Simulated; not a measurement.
Molecular dynamics of CeCuSi2

Input file:

```yaml
crystal:
  lattice:
    - [2.102498, 8.211891, 4.115197]
    - [2.102498, -8.211891, 4.115197]
    - [8.409992, 0.0, 0.0]
  atoms:
    - { symbol: Ce, position: [1.02389314, 0.77235356, 0.08462391] }
    - { symbol: Ce, position: [0.48148864, 0.7528172, 0.20571424] }
    - { symbol: Si, position: [0.35980981, 0.43047026, 0.02360716] }
    - { symbol: Si, position: [0.2213221, 0.14558196, 0.17100101] }
    - { symbol: Si, position: [0.65431789, 0.15879715, 0.02237253] }
    - { symbol: Si, position: [0.8366699, 0.35422079, 0.19539807] }
    - { symbol: Cu, position: [0.18374191, 0.5706672, 0.08179765] }
    - { symbol: Cu, position: [0.36627257, 0.9811855, 0.18284918] }
    - { symbol: Ce, position: [1.05857672, 0.79267121, 0.56335437] }
    - { symbol: Ce, position: [0.53486793, 0.75073355, 0.70241096] }
    - { symbol: Si, position: [0.27023384, 0.36679839, 0.59437849] }
    - { symbol: Si, position: [0.16868356, 0.095517, 0.73875346] }
    - { symbol: Si, position: [0.66372302, 0.17887138, 0.48825283] }
    - { symbol: Si, position: [0.85620258, 0.3479401, 0.69957452] }
    - { symbol: Cu, position: [0.16550691, 0.50857196, 0.61052275] }
    - { symbol: Cu, position: [0.35370511, 1.05449809, 0.5671142] }
    - { symbol: Ce, position: [0.47071651, 0.34066639, 0.29958573] }
    - { symbol: Ce, position: [0.05615695, 0.25863946, 0.43100847] }
    - { symbol: Si, position: [0.83212063, 0.89164898, 0.25336101] }
    - { symbol: Si, position: [0.62963658, 0.58874658, 0.44822645] }
    - { symbol: Si, position: [0.14061863, 0.62646101, 0.35882156] }
    - { symbol: Si, position: [0.4257731, 0.90494759, 0.43619406] }
    - { symbol: Cu, position: [0.76715832, 0.08069831, 0.31265724] }
    - { symbol: Cu, position: [0.75808311, 0.46109862, 0.48263262] }
    - { symbol: Ce, position: [0.46132788, 0.25381618, 0.82756198] }
    - { symbol: Ce, position: [0.0072854, 0.23763346, 0.97073178] }
    - { symbol: Si, position: [0.8594871, 0.89698483, 0.9072969] }
    - { symbol: Si, position: [0.696344, 0.62717647, 0.88198059] }
    - { symbol: Si, position: [0.1446377, 0.66528204, 0.85670623] }
    - { symbol: Si, position: [0.41291179, 0.91398378, 0.9172276] }
    - { symbol: Cu, position: [0.68034364, 0.04674959, 0.76181171] }
    - { symbol: Cu, position: [0.78559476, 0.44494764, 0.95805594] }
basis:
  ecutwfc: 420.0
kpoints:
  mp_grid: { grid: [2, 2, 2] }
hamiltonian:
  xc: pbe
  dispersion: d3bj
scf:
  occupations: { method: fermi_dirac, width: 0.3 }
  lower_state_search: "off"
md:
  timestep: 2
  n_steps: 150
  ensemble: nvt_nose_hoover
  temperature: 2100.0
  initial_velocities: maxwell_boltzmann
  seed: 700672
  nose_hoover: { tau: 100.0, chain_length: 1 }
```

Run as:

```bash
$ dft run input.yaml --threads 4 --pin off --max-ram 10240MiB --backend cpu --events-out ev --progress --plain --runs-dir out
```

It goes on from the last frame of an earlier run, with new velocities.

Output, in part (step lines):

```
md step     0: t =     0.00 fs  T =  2100.0 K  F+E_penalty+E_count = -115804.39305518 eV  E_kin = 8.414826 eV  conserved = -115795.97822925 eV  (13 SCF iters)
md step     1: t =     2.00 fs  T =  2102.6 K  F+E_penalty+E_count = -115804.40195961 eV  E_kin = 8.425226 eV  conserved = -115795.97673290 eV  (10 SCF iters)
md step     2: t =     4.00 fs  T =  2107.0 K  F+E_penalty+E_count = -115804.41759134 eV  E_kin = 8.442754 eV  conserved = -115795.97482632 eV  (10 SCF iters)
md step     3: t =     6.00 fs  T =  2119.0 K  F+E_penalty+E_count = -115804.46440484 eV  E_kin = 8.491142 eV  conserved = -115795.97321583 eV  (10 SCF iters)
md step     4: t =     8.00 fs  T =  2144.2 K  F+E_penalty+E_count = -115804.56423551 eV  E_kin = 8.591888 eV  conserved = -115795.97219729 eV  (10 SCF iters)
md step     5: t =    10.00 fs  T =  2185.8 K  F+E_penalty+E_count = -115804.73093357 eV  E_kin = 8.758668 eV  conserved = -115795.97185716 eV  (6 SCF iters)
md step     6: t =    12.00 fs  T =  2244.8 K  F+E_penalty+E_count = -115804.96840182 eV  E_kin = 8.995235 eV  conserved = -115795.97219559 eV  (4 SCF iters)
md step     7: t =    14.00 fs  T =  2319.7 K  F+E_penalty+E_count = -115805.27024560 eV  E_kin = 9.295016 eV  conserved = -115795.97316549 eV  (4 SCF iters)
[... lines left out ...]
```

The steps, from the saved trajectory:

| time (fs) | T (K) | potential energy less start (eV) | conserved less start (meV/atom) |
| --- | --- | --- | --- |
| 0 | 2100 | 0.000 | 0.00 |
| 10 | 2186 | -0.338 | 0.20 |
| 20 | 2588 | -1.968 | -0.02 |
| 30 | 2756 | -2.704 | -0.11 |
| 40 | 2515 | -1.859 | -0.02 |
| 50 | 2290 | -1.096 | 0.23 |
| 60 | 2523 | -2.206 | -0.05 |
| 70 | 2704 | -3.160 | 0.00 |
| 80 | 2760 | -3.683 | -0.02 |
| 90 | 2644 | -3.588 | -0.14 |
| 100 | 2369 | -2.858 | 0.22 |
| 110 | 2567 | -4.068 | -0.12 |
| 120 | 2635 | -4.822 | -0.08 |
| 130 | 2464 | -4.660 | -0.10 |
| 140 | 2130 | -3.816 | 0.00 |
| 150 | 1942 | -3.501 | -0.04 |
| 160 | 1791 | -3.301 | -0.22 |
| 170 | 1557 | -2.687 | 0.07 |
| 180 | 1843 | -4.139 | -0.13 |
| 190 | 2212 | -5.972 | -0.20 |
| 200 | 2312 | -6.775 | -0.28 |
| 210 | 2013 | -5.969 | -0.14 |
| 220 | 1725 | -5.144 | -0.12 |
| 230 | 1609 | -4.953 | -0.14 |
| 240 | 1628 | -5.265 | -0.13 |
| 250 | 1786 | -6.121 | -0.21 |
| 260 | 1920 | -6.871 | -0.18 |
| 270 | 2020 | -7.494 | -0.29 |
| 280 | 1885 | -7.163 | -0.27 |
| 290 | 1642 | -6.357 | -0.14 |
| 300 | 1631 | -6.446 | -0.24 |

The run went to its last step. The conserved energy stayed within 0.32 meV per atom of its start (net change -0.24 meV per atom), so the integration is sound. The mean temperature of the second half is 12 % below the set value. A run of 0.3 ps of so small a system gives no equilibrium averages. Limits of this set-up: coarse k mesh, magnetic elements without spin.

Mean squared displacements from the first frame to the last, about the centre of mass: Ce 0.13 Å², Si 0.36 Å², Cu 0.38 Å².

Last frame:

```xyz
32
Lattice="2.1025 8.2119 4.1152 2.1025 -8.2119 4.1152 8.4100 0.0000 0.0000" Properties=species:S:1:pos:R:3
Ce 4.450 1.739 7.161
Ce 4.376 -1.942 5.212
Si 1.994 -0.750 3.434
Si 2.065 0.345 1.141
Si 2.220 4.306 3.284
Si 3.928 4.011 5.251
Cu 2.115 -3.070 3.147
Cu 4.876 -5.510 5.379
Ce 8.526 1.899 7.340
Ce 8.543 -1.736 5.416
Si 6.907 -0.600 3.448
Si 6.331 0.712 1.178
Si 6.199 4.012 3.058
Si 8.655 4.274 5.145
Cu 6.210 -2.691 3.375
Cu 8.409 -5.386 5.026
Ce 4.312 1.284 3.190
Ce 4.201 -2.106 1.092
Si 6.476 -0.479 7.145
Si 6.460 0.780 5.078
Si 3.984 -3.983 3.334
Si 6.614 -4.167 5.385
Cu 4.312 5.339 3.475
Cu 6.685 3.000 5.319
Ce 8.451 1.980 3.005
Ce 8.360 -1.812 1.226
Si 10.399 -0.838 7.454
Si 10.621 0.719 5.518
Si 8.269 -4.211 3.159
Si 10.683 -4.351 4.955
Cu 8.390 5.067 3.143
Cu 10.547 2.902 5.359
```

Time of the run: 30 min on 4 threads of Intel(R) Xeon(R) Platinum 8488C (Sapphire Rapids) (shared host), peak memory 3.7 GiB.
